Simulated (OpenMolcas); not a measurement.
# Er³⁺ among point charges: CASSCF levels and susceptibility, part 2 of 2

Aim: the splitting of the states of Er³⁺ in the field of 6 point charges, its lowest levels with spin-orbit coupling and its magnetic susceptibility.

OpenMolcas 26.06; ANO-RCC-VDZP, DKH2, active space 11 electrons in 7 orbitals (4f), orbitals: highest spin of each parity. Surroundings: 6 point charges of -0.5 e arranged as a trigonal prism (D3h), 2.56 Å from the ion, with a polar angle of 56.5° against the regular 49.1°.

## 5. RASSI: spin-orbit coupling between the states

Input file a.inp:

```
&RASSI
NrOfJobIphs=2 30 73
1 2 3 4 5 6 7 8 9 10 11 12 13 14 15 16 17 18 19 20 21 22 23 24 25 26 27
28 29 30
1 2 3 4 5 6 7 8 9 10 11 12 13 14 15 16 17 18 19 20 21 22 23 24 25 26 27
28 29 30 31 32 33 34 35 36 37 38 39 40 41 42 43 44 45 46 47 48 49 50 51
52 53 54 55 56 57 58 59 60 61 62 63 64 65 66 67 68 69 70 71 72 73
IphNames
JOB001
JOB002
EJob
SpinOrbit
DIPRint=1.0
SOCoupling=1000.0
Subsets=2
Property=9
'ANGMOM' 1 'ANGMOM' 2 'ANGMOM' 3 'MLTPL  1' 1 'MLTPL  1' 2 'MLTPL  1' 3
'AMFI' 1 'AMFI' 2 'AMFI' 3
SOProperty=3
'ANGMOM' 1 'ANGMOM' 2 'ANGMOM' 3
```

Run with:

```bash
$ OMP_NUM_THREADS=1 MOLCAS_MEM=2252 MOLCAS_PROJECT=a pymolcas a.inp > a.log
```

Standard output:

```text
SPIN-FREE ENERGIES:
  (Shifted by EMIN (a.u.) =     -13074.8072965123)

 SF State       Relative EMIN(au)   Rel lowest level(eV)    D:o, cm**(-1)      L_eff

     1             0.0000000000        0.0000000000              0.0000         6.0
     2             0.0000004647        0.0000126457              0.1020         6.0
     3             0.0001089872        0.0029656917             23.9199         6.0
     4             0.0001089872        0.0029656917             23.9199         6.0
     5             0.0001209959        0.0032924670             26.5555         6.0
     6             0.0001432845        0.0038989692             31.4473         6.0
     7             0.0001432845        0.0038989692             31.4473         6.0
     8             0.0001772156        0.0048222826             38.8943         6.0
     9             0.0001772156        0.0048222826             38.8943         6.0
    10             0.0002040143        0.0055515129             44.7760         6.0
    11             0.0002079442        0.0056584505             45.6385         6.0
    12             0.0002079442        0.0056584505             45.6385         6.0
    13             0.0002331765        0.0063450566             51.1763         6.0
    31             0.0813973072        2.2149335643          17864.6440         5.0
    32             0.0813974825        2.2149383350          17864.6825         5.0
    33             0.0813974825        2.2149383350          17864.6825         5.0
    34             0.0813977995        2.2149469607          17864.7520         5.0
    35             0.0813977995        2.2149469607          17864.7520         5.0
    36             0.0813979263        2.2149504123          17864.7799         5.0
    37             0.0814009179        2.2150318175          17865.4364         5.0
    38             0.0814090497        2.2152530942          17867.2212         5.0
    39             0.0814090497        2.2152530942          17867.2212         5.0
    40             0.0814459516        2.2162572480          17875.3202         5.0
    41             0.0814459516        2.2162572480          17875.3202         5.0
    14             0.0827176856        2.2508628923          18154.4336         3.0
    15             0.0827737186        2.2523876265          18166.7314         3.0
    16             0.0827737186        2.2523876265          18166.7314         3.0
    17             0.0828511087        2.2544935200          18183.7165         0.0
    18             0.0829045792        2.2559485273          18195.4520         3.0
    19             0.0829208522        2.2563913373          18199.0235         3.0
    20             0.0829336915        2.2567407117          18201.8414         3.0
    21             0.0829336915        2.2567407117          18201.8414         3.0
    42             0.1083308361        2.9478322239          23775.8703         4.0
    43             0.1083308361        2.9478322239          23775.8703         4.0
    44             0.1083326776        2.9478823323          23776.2745         4.0
    45             0.1083353899        2.9479561376          23776.8698         4.0
    46             0.1083353899        2.9479561376          23776.8698         4.0
    47             0.1083759619        2.9490601591          23785.7743         4.0
    48             0.1083765470        2.9490760799          23785.9027         4.0
    49             0.1084918147        2.9522126751          23811.2010         4.0
Eigenvalues of complex Hamiltonian:
   -----------------------------------
  (Shifted by EMIN (a.u.) =     -13074.8072965123)

 SO State       Relative EMIN(au)   Rel lowest level(eV)    D:o, cm**(-1)     J-value

     1            -0.0370743868        0.0000000000              0.0000         2.3
     2            -0.0370743868        0.0000000000              0.0000         2.3
     3            -0.0369796399        0.0025781923             20.7945         4.2
     4            -0.0369796399        0.0025781923             20.7945         4.2
     5            -0.0369297359        0.0039361510             31.7472         7.4
     6            -0.0369297359        0.0039361510             31.7472         7.4
     7            -0.0369118813        0.0044219981             35.6658         7.3
     8            -0.0369118813        0.0044219981             35.6658         7.3
     9            -0.0368998973        0.0047480986             38.2960         5.5
    10            -0.0368998973        0.0047480986             38.2960         5.5
    11            -0.0368865543        0.0051111812             41.2245         7.0
    12            -0.0368865543        0.0051111812             41.2245         7.0
    13            -0.0368610993        0.0058038476             46.8112         6.2
    14            -0.0368610993        0.0058038476             46.8112         6.2
    15            -0.0368571820        0.0059104435             47.6709         6.7
    16            -0.0368571820        0.0059104435             47.6709         6.7
    17            -0.0067315840        0.8256697269           6659.4755         2.1
    18            -0.0067315840        0.8256697269           6659.4755         2.1
    19            -0.0066359077        0.8282732110           6680.4740         3.8
    20            -0.0066359077        0.8282732110           6680.4740         3.8
    21            -0.0065958335        0.8293636857           6689.2692         6.5
    22            -0.0065958335        0.8293636857           6689.2692         6.5
    23            -0.0065855869        0.8296425083           6691.5181         6.1
    24            -0.0065855869        0.8296425083           6691.5181         6.1
    25            -0.0065776522        0.8298584234           6693.2596         5.2
    26            -0.0065776522        0.8298584234           6693.2596         5.2
    27            -0.0065691747        0.8300891069           6695.1202         6.0
    28            -0.0065691747        0.8300891069           6695.1202         6.0
    29            -0.0065589591        0.8303670872           6697.3622         5.6
    30            -0.0065589591        0.8303670872           6697.3622         5.6
    31             0.0118607152        1.3315919614          10740.0135         1.9
    32             0.0118607152        1.3315919614          10740.0135         1.9
    33             0.0119355260        1.3336276670          10756.4325         3.5
    34             0.0119355260        1.3336276670          10756.4325         3.5
    35             0.0119627886        1.3343695192          10762.4160         5.5
    36             0.0119627886        1.3343695192          10762.4160         5.5
    37             0.0119708041        1.3345876313          10764.1752         5.3
    38             0.0119708041        1.3345876313          10764.1752         5.3
    39             0.0119713028        1.3346012028          10764.2846         4.4
    40             0.0119713028        1.3346012028          10764.2846         4.4
    41             0.0119789908        1.3348104045          10765.9720         4.9
Weights of the five most important spin-orbit-free states for each spin-orbit state.

 SO State  Total energy (au)           Spin-free states, spin, and weights
 -------------------------------------------------------------------------------------------------------
    1        -0.037074       2 1.5  0.4881    1 1.5  0.4868   51 0.5  0.0117   52 0.5  0.0117    5 1.5  0.0014
    2        -0.037074       2 1.5  0.4881    1 1.5  0.4868   52 0.5  0.0117   51 0.5  0.0117    5 1.5  0.0014
    3        -0.036980       4 1.5  0.3597    3 1.5  0.3597    1 1.5  0.0999    2 1.5  0.0968    6 1.5  0.0291
    4        -0.036980       4 1.5  0.3597    3 1.5  0.3597    1 1.5  0.0999    2 1.5  0.0968    6 1.5  0.0291
    5        -0.036930       5 1.5  0.3920    6 1.5  0.1898    7 1.5  0.1898    8 1.5  0.0521    9 1.5  0.0521
    6        -0.036930       5 1.5  0.3920    6 1.5  0.1898    7 1.5  0.1898    8 1.5  0.0521    9 1.5  0.0521
    7        -0.036912       7 1.5  0.1948    6 1.5  0.1948    5 1.5  0.1745    8 1.5  0.1330    9 1.5  0.1330
    8        -0.036912       7 1.5  0.1948    6 1.5  0.1948    5 1.5  0.1745    8 1.5  0.1330    9 1.5  0.1330
    9        -0.036900      11 1.5  0.2383   12 1.5  0.2383    4 1.5  0.1217    3 1.5  0.1217    8 1.5  0.0525
   10        -0.036900      11 1.5  0.2383   12 1.5  0.2383    4 1.5  0.1217    3 1.5  0.1217    8 1.5  0.0525
   11        -0.036887      10 1.5  0.2304    9 1.5  0.2301    8 1.5  0.2301    7 1.5  0.0976    6 1.5  0.0976
   12        -0.036887      10 1.5  0.2304    9 1.5  0.2301    8 1.5  0.2301    7 1.5  0.0976    6 1.5  0.0976
```

These steps: 22 s of run time, 1 thread, shared host.

States without spin-orbit coupling:

| state | degeneracy | E (cm-1) | free-ion L (%) |
| --- | --- | --- | --- |
| quartet | 2 | 0 | I (100) |
| 4E | 2 | 24 | I (100) |
| 4A1 | 1 | 27 | I (100) |
| 4E | 2 | 31 | I (100) |
| 4E | 2 | 39 | I (100) |
| 4A2 | 1 | 45 | I (100) |
| 4E | 2 | 46 | I (100) |
| 4A1 | 1 | 51 | I (100) |
| doublet | 6 | 17865 | H (100) |
| 2A2 | 1 | 17865 | H (100) |
| 2E | 2 | 17867 | H (100) |
| 2E | 2 | 17875 | H (100) |
| 4A2 | 1 | 18154 | F (100) |
| 4E | 2 | 18167 | F (100) |
| 4A1 | 1 | 18184 | S (100) |
| 4A2 | 1 | 18195 | F (100) |
| 4A1 | 1 | 18199 | F (100) |
| 4E | 2 | 18202 | F (100) |
| doublet | 3 | 23776 | G (100) |
| 2E | 2 | 23777 | G (100) |
| doublet | 2 | 23786 | G (100) |
| 2E | 2 | 23811 | G (100) |
| 2E | 2 | 26881 | K (100) |
| doublet | 2 | 26932 | K (100) |

With spin-orbit coupling:

```tsv
E (cm-1)	Degeneracy	Label	2S+1	J	abs mJ (%)	g
0.0	2	E3/2	4	7.50	15/2 (100)	0.00 0.00 17.96
20.8	2	E1/2	4	7.50	13/2 (99)	0.18 0.18 15.44
31.7	2	E1/2	4	7.50	1/2 (93)	0.49 8.68 8.68
35.7	2	E3/2	4	7.50	3/2 (97)	0.00 0.00 3.15
38.3	2	E1/2	4	7.50	11/2 (94)	0.72 0.72 12.34
41.2	2	E1/2	4	7.50	5/2 (87)	4.13 5.96 5.96
46.8	2	E3/2	4	7.50	9/2 (97)	0.00 0.00 10.33
47.7	2	E1/2	4	7.50	7/2 (87)	5.96 5.96 6.52
6659	2	E1/2	4	6.50	13/2 (100)	0.01 0.01 14.39
6680	2	E1/2	4	6.50	11/2 (100)	0.01 0.01 12.13
6689	2	E1/2	4	6.50	1/2 (100)	1.07 7.73 7.73
6692	2	E3/2	4	6.50	3/2 (79)	0.00 0.00 0.53
6693	2	E3/2	4	6.50	9/2 (79)	0.00 0.00 7.16
6695	2	E1/2	4	6.50	5/2 (84)	3.38 5.16 5.16
6697	2	E1/2	4	6.50	7/2 (84)	5.16 5.16 5.59
10740	2	E1/2	4	5.50	11/2 (100)	0.00 0.00 10.79
10756	2	E3/2	4	5.50	9/2 (100)	0.00 0.00 8.80
10762	2	E1/2	4	5.50	1/2 (100)	0.98 5.88 5.88
10764	2	E3/2	4	5.50	3/2 (100)	0.00 0.00 2.92
10764	2	E1/2	4	5.50	7/2 (94)	2.38 2.38 6.18
10766	2	E1/2	4	5.50	5/2 (94)	2.38 2.38 4.22
13491	2	E3/2	4	4.50	9/2 (100)	0.00 0.00 7.11
13505	2	E1/2	4	4.50	1/2 (100)	0.79 3.97 3.97
13507	2	E1/2	4	4.50	7/2 (96)	1.21 1.21 5.19
```

The table of states holds 24 of 56 computed; the rest, higher up, is left out. Labels of spin-orbit levels are those of the rotation subgroup (D3 for D3h). Principal g values are given for doublets only; a zero marks a field direction without first-order Zeeman splitting.

Powder χT (cm³ K/mol): 10.26 at 2 K, 10.52 at 5 K, 10.86 at 10 K, 11.20 at 20 K, 11.39 at 50 K, 11.42 at 100 K, 11.43 at 150 K, 11.43 at 200 K, 11.43 at 250 K, 11.44 at 300 K.

Stevens parameters of the J = 15/2 multiplet, 48 cm⁻¹ wide (cm⁻¹): B20 = -1.956e-01, B40 = -8.989e-04, B60 = 2.762e-06, B66 = 1.931e-05.

Orbitals of the lowest block (energies include the constant potential of the surroundings):

| shell | space | energy (hartree) | mean occupation | ⟨r²⟩ (bohr²) |
| --- | --- | --- | --- | --- |
| 1s | inactive | -2120.5204 | 2.000 | 0.000535 |
| 2s | inactive | -361.6538 | 2.000 | 0.00875 |
| 2p | inactive | -320.7022 | 6.000 | 0.00712 |
| 3s | inactive | -83.5596 | 2.000 | 0.0577 |
| 3p | inactive | -70.7760 | 6.000 | 0.0580 |
| 3d | inactive | -54.3102 | 10.000 | 0.0487 |
| 4s | inactive | -17.9863 | 2.000 | 0.292 |
| 4p | inactive | -13.6645 | 6.000 | 0.329 |
| 4d | inactive | -7.6618 | 10.000 | 0.396 |
| 4f | RAS2 |  | 11.000 | 0.735 |
| 5s | inactive | -2.8329 | 2.000 | 1.78 |
| 5p | inactive | -1.6791 | 6.000 | 2.37 |

## 6. Outcome

This closing draws on all 2 parts.

| quantity | value |
| --- | --- |
| method | CASSCF |
| spin-free ground state | quartet, 2-fold in its orbital part |
| first state of the same spin within the active space | 4E at 23.9 cm⁻¹ |
| lowest level | 2-fold E3/2, g = 0.00, 0.00, 17.96 |
| next level | 20.8 cm⁻¹ |
| χT at 300 K | 11.44 cm³ K/mol |
| effective moment at 300 K | 9.56 μB |

**Reading.** The spin-free ground state (quartet) comes to 100 % from free-ion I terms and keeps the highest spin of the shell. The doublets rest on orbitals optimised for another spin in at least one step, which raises them against the optimised states. Not all states of the active space went into the spin-orbit step. High states of lower spin are left out of the spin-orbit mixing, and CASSCF puts spin-flip levels too high. Point charges carry no covalency, so the field is a model and not that of real ligands.

Timing: the OpenMolcas run behind this needed 22 s (wall time) on one thread (processor not recorded).
